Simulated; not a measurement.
# Hf2Cu: stress in a strained cell

Hf2Cu is deformed so: equal xx and yy strain of +2 %. What stress and forces result, by LAPW, PAW and all-electron datasets made for the crystal?

Method: DFT PBEsol, scalar-relativistic.

### Step 1. The system as given

It takes space group I4/mmm (No. 139, tetragonal). Conventional cell: a = 3.169 Å, b = 3.169 Å, c = 11.133 Å, α = 90.00°, β = 90.00°, γ = 90.00°. Hf (site symmetry 4mm) is surrounded by 4 Cu at 2.86 Å and 8 Hf at 3.01 to 3.17 Å. Cu (site symmetry 4/mmm) is surrounded by 8 Hf at 2.86 Å and 4 Cu at 3.17 Å.

As a file:

```xyz
3
Lattice="-1.5847 1.5847 5.5667 1.5847 -1.5847 5.5667 1.5847 1.5847 -5.5667" Properties=species:S:1:pos:R:3 pbc="T T T"
Hf    0.0000    0.0000    3.7853
Hf    0.0000    0.0000    7.3480
Cu    0.0000    0.0000    0.0000
```

Atoms are numbered in the order of the input: Hf1, Hf2, Cu3.

### Step 2. The deformed structure

Space group I4/mmm before, I4/mmm after.

### Step 3. Full-potential LAPW

Input file input.yaml:

```yaml
crystal:
  lattice:
    - [-1.616445, 1.616445, 5.56665]
    - [1.616445, -1.616445, 5.56665]
    - [1.616445, 1.616445, -5.56665]
  atoms:
    - { symbol: Hf, position: [0.34, 0.34, 0.0] }
    - { symbol: Hf, position: [0.66, 0.66, 0.0] }
    - { symbol: Cu, position: [0.0, 0.0, 0.0] }
kpoints:
  mp_grid: { grid: [16, 16, 16] }
  band_path:
    path:
      - [0.0, 0.0, 0.0]
      - [0.0, 0.0, 0.5]
      - [0.25, 0.25, 0.25]
      - [0.0, 0.5, 0.0]
      - [0.0, 0.0, 0.0]
      - [0.5, 0.5, -0.5]
      - [0.2710801667, 0.7289198333, -0.2710801667]
      - [-0.2710801667, 0.2710801667, 0.2710801667]
      - [0.0, 0.0, 0.0]
    npoints: 5
scf:
  occupations: { method: fermi_dirac, width: 0.03 }
hamiltonian:
  xc: pbesol
  pseudopotentials: { kind: all_electron, lapw: { basis_error: 0.001 } }
output:
  forces: true
  stress: true
  eigenvalues: true
```

Command:

```bash
dft run input.yaml --threads 1 --pin off --max-ram 4096MiB --backend cpu --events-out ev --progress --plain --runs-dir out
```

Log:

```text
LAPW: plane waves up to 7.906 Å⁻¹, error target 1.0e-3 eV per atom; small_component_spin mean_spin; Cu in spheres of 1.399 Å, 19 of its electrons in bands, Dirac shells []; Hf in spheres of 1.500 Å, 36 of its electrons in bands, Dirac shells []
Engine: dft
Pseudopotentials: kind: all_electron
Pseudopotential: Hf, LAPW, valence charge 36, Koelling and Harmon's equation, gaussian nucleus
Pseudopotential: Cu, LAPW, valence charge 19, Koelling and Harmon's equation, gaussian nucleus
Functional definition: PBEsol
  exchange = pbesol_x
  correlation = pbesol_c
Crystal: 3 atoms, lattice volume = 58.180 Å³
Basis set: ecut = 238.15905746222194 eV, 487 PW (Γ), FFT grids on a1+a3, a2+a3, a3, exchange–correlation at level 2
Bands: 55, of which v1, the nominal top of the filled ones, is band 46 counted from 1 (45 counted from 0)
Symmetry: 16 space group operations
Space group: I4/mmm (ITA 139), of the structure as read, at distance tolerance 3.9e-5 Å
k-points: 349 of 4096
Non-local potential: Hf, projectors of the file, none
Non-local potential: Cu, projectors of the file, none
Initial density: superposition of atomic densities (chi_scale 0.1, normalization cell, long waves kept (reshape's long-wave potential 0.03 eV rms))
Initial wavefunctions: plane waves of lowest kinetic energy (no species holds an atomic orbital)
Functional: x = pbesol(κ = 0.804, μ = 0.12345679012345678), c = pbesol(β = 0.046)
iter 1 solved again at ethr=1.86e-2 eV; its pass at ethr=1.00e-1 eV (dr2=1.69e1 eV) is discarded
SCF iter   1: F=—  HF=-865255.939535 eV  |F-HF|=—  |Δ(HF+E_count)|=         —  Δρ=9.07e-2  dr2=1.69e1  ethr=1.86e-2  ⟨swp⟩=2.0  Hψ=117359  notcnv=0
preconditioner: auto → Kerker (q_TF=auto, 2.939 Å⁻¹)  [metal: Δε(μ)=0.001 eV  Ē_g=16.005 eV  σ=0.030 eV  W_gap=0.01  n_scr=24 (ndim 8)  ℏωp=37.4 eV  f_vac=0.000  D(μ)=3.88/eV (n_scr^D=42)]
SCF iter   2: F=—  HF=-865286.583571 eV  |F-HF|=—  |Δ(HF+E_count)|=    3.06e1  Δρ=7.35e-2  dr2=8.54e0  ethr=1.86e-2  ⟨swp⟩=2.2  Hψ=56946  notcnv=0
SCF iter   3: F=—  HF=-865261.598738 eV  |F-HF|=—  |Δ(HF+E_count)|=    2.50e1  Δρ=4.87e-2  dr2=2.93e0  ethr=9.38e-3  ⟨swp⟩=2.0  Hψ=56415  notcnv=0
SCF iter   4: F=—  HF=-865252.466679 eV  |F-HF|=—  |Δ(HF+E_count)|=    9.13e0  Δρ=1.75e-2  dr2=7.33e-1  ethr=3.22e-3  ⟨swp⟩=3.0  Hψ=58386  notcnv=0
SCF iter   5: F=—  HF=-865252.258153 eV  |F-HF|=—  |Δ(HF+E_count)|=         —  Δρ=1.14e-2  dr2=1.38e-1  ethr=8.06e-4  ⟨swp⟩=2.0  Hψ=60375  notcnv=0
the basis was enlarged: its passes take 777.7 KiB over the memory plan, 1 of 1 planned eigensolver slots
SCF iter   6: F=—  HF=-865252.156360 eV  |F-HF|=—  |Δ(HF+E_count)|=   1.02e-1  Δρ=6.54e-3  dr2=4.59e-2  ethr=1.52e-4  ⟨swp⟩=2.0  Hψ=58301  notcnv=0
SCF iter   7: F=—  HF=-865252.107902 eV  |F-HF|=—  |Δ(HF+E_count)|=   4.85e-2  Δρ=2.44e-3  dr2=1.23e-2  ethr=5.04e-5  ⟨swp⟩=2.1  Hψ=57819  notcnv=0
SCF iter   8: F=—  HF=-865252.105352 eV  |F-HF|=—  |Δ(HF+E_count)|=   2.55e-3  Δρ=1.14e-3  dr2=1.51e-3  ethr=1.35e-5  ⟨swp⟩=2.0  Hψ=57159  notcnv=0
SCF iter   9: F=—  HF=-865252.105991 eV  |F-HF|=—  |Δ(HF+E_count)|=   6.39e-4  Δρ=1.10e-3  dr2=1.72e-3  ethr=1.66e-6  ⟨swp⟩=2.0  Hψ=57163  notcnv=0  recentre
SCF iter  10: F=—  HF=-865252.105329 eV  |F-HF|=—  |Δ(HF+E_count)|=   6.62e-4  Δρ=6.54e-4  dr2=6.90e-4  ethr=1.66e-6  ⟨swp⟩=2.0  Hψ=57138  notcnv=0
iter 11 solved again at ethr=6.36e-8 eV; its pass at ethr=7.58e-7 eV (dr2=5.79e-5 eV) is discarded
SCF iter  11: F=—  HF=-865252.104991 eV  |F-HF|=—  |Δ(HF+E_count)|=   3.38e-4  Δρ=1.64e-4  dr2=5.79e-5  ethr=6.36e-8  ⟨swp⟩=2.0  Hψ=94701  notcnv=0
SCF iter  12: F=—  HF=-865252.104976 eV  |F-HF|=—  |Δ(HF+E_count)|=   1.57e-5  Δρ=3.94e-5  dr2=3.62e-6  ethr=6.36e-8  ⟨swp⟩=2.0  Hψ=57160  notcnv=0
SCF iter  13: F=—  HF=-865252.104975 eV  |F-HF|=—  |Δ(HF+E_count)|=   5.63e-7  Δρ=1.69e-5  dr2=4.63e-7  ethr=3.98e-9  ⟨swp⟩=2.0  Hψ=57160  notcnv=0
SCF iter  14: F=-865252.104975 eV  HF=-865252.104975 eV  |F-HF|=6.34e-8  |Δ(HF+E_count)|=   7.92e-8  Δρ=5.84e-6  dr2=3.17e-8  ethr=5.09e-10  ⟨swp⟩=2.0  Hψ=57160  notcnv=0
SCF 1 converged in 14 iterations: F = -865252.104975 eV  dr2 = 3.17e-8
NSCF: frozen V_eff on 41 k-points
SCF converged after 14 iterations
Free energy (F): -865252.104975 eV
Harris-Foulkes:  -865252.104975 eV  (|F-HF|=6.34e-8)
Internal energy: -865252.100526 eV  (E = F + TS)
E sigma→0 (E₀):  -865252.102750 eV
Entropy (-TS):   -0.004449 eV (-1.483 meV/atom)
Fermi energy:    18.673022 eV
--- Per-component energies (eV) ---
  E_band       = -3969.702541
  E_kinetic    = 958363.753960
  E_xc         = -18382.874284
  E_electrostatic = -1805232.980201  (all electrons and nuclei)
  E_smearing   = -0.004449  (= −TS)
  E_closure    = 0.000000  (closes the sum)
  E_atoms      = -865231.635610  (free atoms, spherical and without spin; not in F)
  Σ components = -865252.104975   (vs F -865252.104975, Δ=0.00e0)
  Basis errors (estimates in eV, not in F): energy 2.5e-4 per atom: plane waves 2.1e-4 (1.1e-4 summed), levels above the bands 1.9e-113, relativity 2.9e-8, radial functions 3.0e-5, core shells 6.5e-7; eigenvalues (radial functions only) 1.1e-6; not estimated: angular momenta, meshes, grids; target (lapw.basis_error) 1.0e-3; muffin-tin radii Cu 1.399 Å, Hf 1.500 Å
--- Forces (eV/Å), atoms counted from 1 ---
  atom   1  Hf     0.00000000    -0.00000000     0.57192279
  atom   2  Hf     0.00000000    -0.00000000    -0.57192279
  atom   3  Cu    -0.00000000     0.00000000     0.00000000
  max |Σ_I F_I| component: 2.08e-17 eV/Å
--- Stress (GPa, compression-positive) ---
       -8.105012       0.000000       0.000000
        0.000000      -8.105012      -0.000000
        0.000000      -0.000000      -6.048766
  P = ⅓ Tr σ = -7.4196 GPa (-74.196 kbar)
--- Band table (eV; the first three rows and the last of 349) ---
  k-point 0: bands = ["-182.4991", "-182.4991", "-182.4918", "-182.4918", "-182.4881", "-182.4881", "-182.4849", "-182.4849", "-182.4849", "-182.4849", "-93.9732", "-51.5109", "-51.5109", "-51.4408", "-43.2411", "-43.1705", "-12.1491", "-11.8169", "-11.8169", "-11.6238", "-11.5727", "-11.5727", "6.7874", "6.7975", "6.7976", "6.7976", "6.8116", "6.8176", "6.8176", "6.8192", "6.8369", "6.8406", "6.8406", "6.8521", "6.8521", "6.8576", "10.9279", "14.9377", "15.0248", "15.0444", "15.6451", "15.6451", "15.7677", "16.9271", "17.6847", "19.5227", "20.8197", "20.8197", "21.7229", "21.8886", "21.8886", "22.0418", "22.5100", "24.1809", "30.4831"]
  k-point 1: bands = ["-182.4991", "-182.4991", "-182.4918", "-182.4918", "-182.4881", "-182.4881", "-182.4849", "-182.4849", "-182.4849", "-182.4849", "-93.9732", "-51.5110", "-51.5110", "-51.4408", "-43.2386", "-43.1706", "-12.1449", "-11.8378", "-11.8317", "-11.6093", "-11.5912", "-11.5823", "6.7890", "6.7957", "6.7983", "6.7986", "6.8136", "6.8168", "6.8173", "6.8186", "6.8377", "6.8398", "6.8405", "6.8505", "6.8509", "6.8573", "11.0850", "14.9841", "15.0455", "15.1316", "15.6170", "15.7030", "15.7455", "17.0305", "17.6214", "19.5005", "20.5252", "20.7524", "21.0034", "21.9146", "21.9982", "22.4157", "23.1411", "24.0436", "29.4940"]
  k-point 2: bands = ["-182.4991", "-182.4991", "-182.4918", "-182.4918", "-182.4881", "-182.4881", "-182.4849", "-182.4849", "-182.4849", "-182.4849", "-93.9732", "-51.5112", "-51.5112", "-51.4407", "-43.2315", "-43.1710", "-12.1343", "-11.8804", "-11.8737", "-11.6417", "-11.6096", "-11.5846", "6.7935", "6.7944", "6.7989", "6.8004", "6.8146", "6.8168", "6.8169", "6.8177", "6.8388", "6.8394", "6.8401", "6.8463", "6.8481", "6.8559", "11.5405", "15.1080", "15.1109", "15.2739", "15.5525", "15.6760", "15.9692", "17.2981", "17.4418", "19.4156", "20.0867", "20.4107", "20.6017", "21.5484", "22.0142", "22.7443", "24.0135", "24.2631", "28.0270"]
  k-point 348: bands = ["-182.4991", "-182.4991", "-182.4918", "-182.4918", "-182.4881", "-182.4881", "-182.4849", "-182.4849", "-182.4849", "-182.4849", "-93.9732", "-51.5109", "-51.5109", "-51.4408", "-43.2390", "-43.1727", "-12.0790", "-11.8216", "-11.8216", "-11.7000", "-11.5676", "-11.5676", "6.7841", "6.7989", "6.7989", "6.7994", "6.8120", "6.8173", "6.8173", "6.8208", "6.8362", "6.8362", "6.8409", "6.8555", "6.8559", "6.8559", "12.3667", "12.6876", "14.8032", "14.8811", "15.6440", "15.6440", "15.7725", "17.2610", "17.7757", "19.3862", "20.0366", "20.0366", "22.4146", "22.4644", "23.9254", "23.9254", "24.0389", "24.2178", "26.3762"]
```

It took 4.1 min on 1 thread of AMD EPYC 7R43 (Zen 3), shared host; peak memory 2 GiB.

In short: pressure -7.42 GPa; no gap; largest force 0.572 eV/Å.

### Step 4. PAW on the default files

Input file input.yaml:

```yaml
crystal:
  lattice:
    - [-1.616445, 1.616445, 5.56665]
    - [1.616445, -1.616445, 5.56665]
    - [1.616445, 1.616445, -5.56665]
  atoms:
    - { symbol: Hf, position: [0.34, 0.34, 0.0] }
    - { symbol: Hf, position: [0.66, 0.66, 0.0] }
    - { symbol: Cu, position: [0.0, 0.0, 0.0] }
kpoints:
  mp_grid: { grid: [16, 16, 16] }
scf:
  occupations: { method: fermi_dirac, width: 0.03 }
hamiltonian:
  xc: pbesol
  pseudopotentials: { kind: paw }
output:
  forces: true
  stress: true
  eigenvalues: true
  efg: { contact_densities: true }
```

Command:

```bash
dft run input.yaml --threads 1 --pin off --max-ram 4096MiB --backend cpu --events-out ev --progress --plain --runs-dir out
```

Log:

```text
basis.fft_grid_basis auto: the FFT boxes are laid along the combinations [[1, 0, 1], [0, 1, 1], [0, 0, 1]] of the cell's own vectors, 3.233, 3.233 and 6.018 Å long. The dense box has 24×24×45 points. Along the cell's own vectors, as sized, it would have 45×45×45, 3.52 times as many. Of the 16 symmetry operations that the crystal satisfies within crystal.symmetry.tolerance (time reversal apart; of a slab, those that keep its plane) the dense box along the cell's own vectors carries 16, and the one as laid loses 12 of those. basis.fft_grid_basis: typed keeps the cell's own vectors: state it where this run's energies or levels are differenced outside the engine with another run's, or held beside a run that keeps those vectors.
Hf: output.efg is read without spin–orbit coupling, which moves field gradients at and beside such atoms by some per cent and up to a factor of two; PAW files take it under magnetization.noncollinear and magnetization.spin_orbit
Engine: dft
Pseudopotentials: kind: paw
Pseudopotential: Hf, paw, valence charge 26, recommended cutoff 420 eV (normal)
Pseudopotential: Cu, paw, valence charge 19, recommended cutoff 420 eV (normal)
Functional definition: PBEsol
  exchange = pbesol_x
  correlation = pbesol_c
Crystal: 3 atoms, lattice volume = 58.180 Å³
Basis set: ecut = 420 eV, 1159 PW (Γ), FFT grids on a1+a3, a2+a3, a3, exchange–correlation on 48×48×90 points (8 copies of the dense FFT grid, shifted against one another)
Bands: 43, of which v1, the nominal top of the filled ones, is band 36 counted from 1 (35 counted from 0)
Symmetry: 16 space group operations
Space group: I4/mmm (ITA 139), of the structure as read, at distance tolerance 3.9e-5 Å
k-points: 349 of 4096
Non-local potential: Hf, projectors of the file, l = 0: 3, l = 1: 2, l = 2: 2, l = 3: 3
Non-local potential: Cu, projectors of the file, l = 0: 3, l = 1: 2, l = 2: 3, l = 3: 1
PAW form: soft (Blöchl's): semilocal exchange-correlation on the pseudo side does not see the compensation charge
PAW frozen core: Hf, regenerated for the run's functional, and the local potential with it (the file was generated under x = pbe(κ = 0.804, μ = 0.2195149727645171), c = pbe(β = 0.06672455060314922))
PAW frozen core: Cu, regenerated for the run's functional, and the local potential with it (the file was generated under x = pbe(κ = 0.804, μ = 0.2195149727645171), c = pbe(β = 0.06672455060314922))
PAW one-centre angular grid: Hf, 590 points (default); XC on 64 Gauss nodes
PAW one-centre angular grid: Cu, 590 points (default); XC on 64 Gauss nodes
Initial density: superposition of atomic densities (neutral atoms: chi_scale 0, normalization atom), corrected by the library's trained network
Initial wavefunctions: pseudopotential atomic-orbital guess
Functional: x = pbesol(κ = 0.804, μ = 0.12345679012345678), c = pbesol(β = 0.046)
SCF iter   1: F=—  HF=-37785.186298 eV  |F-HF|=—  |Δ(HF+E_count)|=         —  Δρ=1.75e-2  dr2=1.67e-1  ethr=1.77e-3  ⟨swp⟩=5.5  Hψ=46788  notcnv=0  defer=108
preconditioner: auto → Kerker (q_TF=auto, 2.820 Å⁻¹)  [metal: Δε(μ)=0.010 eV  Ē_g=15.668 eV  σ=0.030 eV  W_gap=0.08  n_scr=24 (ndim 8)  ℏωp=37.4 eV  f_vac=0.000  D(μ)=1.45/eV (n_scr^D=10)]
SCF iter   2: F=—  HF=-37785.170579 eV  |F-HF|=—  |Δ(HF+E_count)|=   1.57e-2  Δρ=3.64e-3  dr2=2.04e-2  ethr=2.35e-4  ⟨swp⟩=2.0  Hψ=22266  notcnv=0  defer=661
SCF iter   3: F=—  HF=-37785.168227 eV  |F-HF|=—  |Δ(HF+E_count)|=   2.35e-3  Δρ=2.76e-3  dr2=1.09e-2  ethr=2.88e-5  ⟨swp⟩=1.6  Hψ=14647  notcnv=0  defer=717
SCF iter   4: F=—  HF=-37785.166752 eV  |F-HF|=—  |Δ(HF+E_count)|=   1.47e-3  Δρ=4.65e-4  dr2=4.73e-4  ethr=1.54e-5  ⟨swp⟩=2.0  Hψ=18890  notcnv=0  defer=717
SCF iter   5: F=—  HF=-37785.166935 eV  |F-HF|=—  |Δ(HF+E_count)|=   1.82e-4  Δρ=4.96e-4  dr2=1.07e-4  ethr=6.67e-7  ⟨swp⟩=2.0  Hψ=25367  notcnv=0  defer=717
SCF iter   6: F=—  HF=-37785.166667 eV  |F-HF|=—  |Δ(HF+E_count)|=   2.67e-4  Δρ=7.75e-5  dr2=7.32e-6  ethr=1.51e-7  ⟨swp⟩=3.1  Hψ=28229  notcnv=0  defer=717
SCF iter   7: F=—  HF=-37785.166672 eV  |F-HF|=—  |Δ(HF+E_count)|=   4.79e-6  Δρ=3.06e-5  dr2=8.34e-7  ethr=1.03e-8  ⟨swp⟩=2.1  Hψ=26738  notcnv=0  defer=718
SCF iter   8: F=-37785.166672 eV  HF=-37785.166672 eV  |F-HF|=1.74e-8  |Δ(HF+E_count)|=   1.43e-7  Δρ=9.16e-6  dr2=5.02e-8  ethr=1.41e-10  ⟨swp⟩=9.4  Hψ=74447  notcnv=0
SCF 1 converged in 8 iterations: F = -37785.166672 eV  dr2 = 5.02e-8
SCF converged after 8 iterations
Free energy (F): -37785.166672 eV
Harris-Foulkes:  -37785.166672 eV  (|F-HF|=1.74e-8)
Internal energy: -37785.162224 eV  (E = F + TS)
E sigma→0 (E₀):  -37785.164448 eV
Entropy (-TS):   -0.004448 eV (-1.483 meV/atom)
Fermi energy:    18.462014 eV
--- Per-component energies (eV) ---
  E_band       = -334.627127
  E_kinetic    = 1145.374168
  E_local      = -14416.367870  (includes V_loc(G=0)·N_el)
  E_nonlocal   = -2089.486344
  E_hartree    = 6638.686040
  E_xc         = -683.388642
  E_vxc        = -645.794874  (∫ρ·V_xc dr)
  E_paw        = -15237.896584  (= ΣΔE_a)
  E_vpaw       = 2394.279585  (= ΣTr[D̂ρ^β])
  E_aug_tail   = 0.000230  (compensation charges beyond the density's cutoff)
  E_ewald      = -13144.791608
  E_core_change = 2.708385  (= ΣΔE_core)
  E_smearing   = -0.004448  (= −TS)
  E_closure    = 0.000000  (closes the sum)
  Σ components = -37785.166672   (vs F -37785.166672, Δ=0.00e0)
--- Forces (eV/Å), atoms counted from 1 ---
  atom   1  Hf    -0.00000000    -0.00000000     0.57121532
  atom   2  Hf     0.00000000    -0.00000000    -0.57121532
  atom   3  Cu    -0.00000000     0.00000000     0.00000000
  max |Σ_I F_I| component: 1.11e-16 eV/Å
--- Stress (GPa, compression-positive) ---
       -8.126796      -0.000000      -0.000000
       -0.000000      -8.126796       0.000000
       -0.000000      -0.000000      -6.068917
  P = ⅓ Tr σ = -7.4408 GPa (-74.408 kbar)
--- PAW observables at the nuclei: V_zz in 10²¹ V/m², potentials from the cell's mean, atoms counted from 1 ---
  atom   1  Hf V_zz =    +1.947526   η = 0.0000   by run symmetry: allowed
            electrostatic potential = -14182.068284 V   contact ρ = 7519140.136497 e/Å³
  atom   2  Hf V_zz =    +1.947526   η = 0.0000   by run symmetry: allowed
            electrostatic potential = -14182.068284 V   contact ρ = 7519140.136497 e/Å³
  atom   3  Cu V_zz =    -4.142787   η = 0.0000   by run symmetry: allowed
            electrostatic potential = -3763.230063 V   contact ρ = 147267.065144 e/Å³
--- Band table (eV; the first three rows and the last of 349) ---
  k-point 0: bands = ["-94.1889", "-51.7245", "-51.7245", "-51.6480", "-43.4482", "-43.3776", "-12.3593", "-12.0275", "-12.0275", "-11.8339", "-11.7833", "-11.7833", "6.5857", "6.5956", "6.5956", "6.5956", "6.6102", "6.6153", "6.6153", "6.6177", "6.6352", "6.6391", "6.6391", "6.6503", "6.6503", "6.6558", "10.7165", "14.7283", "14.8111", "14.8335", "15.4345", "15.4345", "15.5535", "16.7158", "17.4751", "19.3111", "20.6083", "20.6083", "21.5108", "21.6774", "21.6774", "21.8306", "22.2981"]
  k-point 1: bands = ["-94.1889", "-51.7246", "-51.7246", "-51.6480", "-43.4457", "-43.3777", "-12.3551", "-12.0484", "-12.0423", "-11.8194", "-11.8019", "-11.7929", "6.5873", "6.5937", "6.5963", "6.5967", "6.6121", "6.6146", "6.6151", "6.6172", "6.6360", "6.6382", "6.6389", "6.6488", "6.6492", "6.6555", "10.8736", "14.7748", "14.8318", "14.9208", "15.4065", "15.4923", "15.5313", "16.8191", "17.4117", "19.2890", "20.3139", "20.5410", "20.7920", "21.7033", "21.7863", "22.2044", "22.9292"]
  k-point 2: bands = ["-94.1889", "-51.7249", "-51.7249", "-51.6480", "-43.4386", "-43.3781", "-12.3445", "-12.0909", "-12.0843", "-11.8523", "-11.8203", "-11.7948", "6.5917", "6.5925", "6.5970", "6.5984", "6.6126", "6.6147", "6.6153", "6.6160", "6.6372", "6.6377", "6.6385", "6.6446", "6.6464", "6.6542", "11.3291", "14.8943", "14.9016", "15.0632", "15.3419", "15.4618", "15.7583", "17.0867", "17.2317", "19.2042", "19.8756", "20.1997", "20.3904", "21.3365", "21.8025", "22.5327", "23.8022"]
  k-point 348: bands = ["-94.1889", "-51.7245", "-51.7245", "-51.6481", "-43.4461", "-43.3798", "-12.2891", "-12.0323", "-12.0323", "-11.9102", "-11.7782", "-11.7782", "6.5823", "6.5968", "6.5968", "6.5975", "6.6106", "6.6151", "6.6151", "6.6193", "6.6346", "6.6346", "6.6392", "6.6537", "6.6542", "6.6542", "12.1550", "12.4774", "14.5936", "14.6679", "15.4333", "15.4333", "15.5583", "17.0487", "17.5656", "19.1752", "19.8259", "19.8259", "22.2030", "22.2530", "23.7137", "23.7137", "23.8278"]
```

It took 31 s on 1 thread of AMD EPYC 7R43 (Zen 3), shared host; peak memory 0.93 GiB.

This run gives: pressure -7.44 GPa; no gap; largest force 0.571 eV/Å; Vzz Hf1 1.95 (η = 0.00), Cu3 -4.14 (η = 0.00) (10²¹ V/m²).

[end of part 1 of 2]
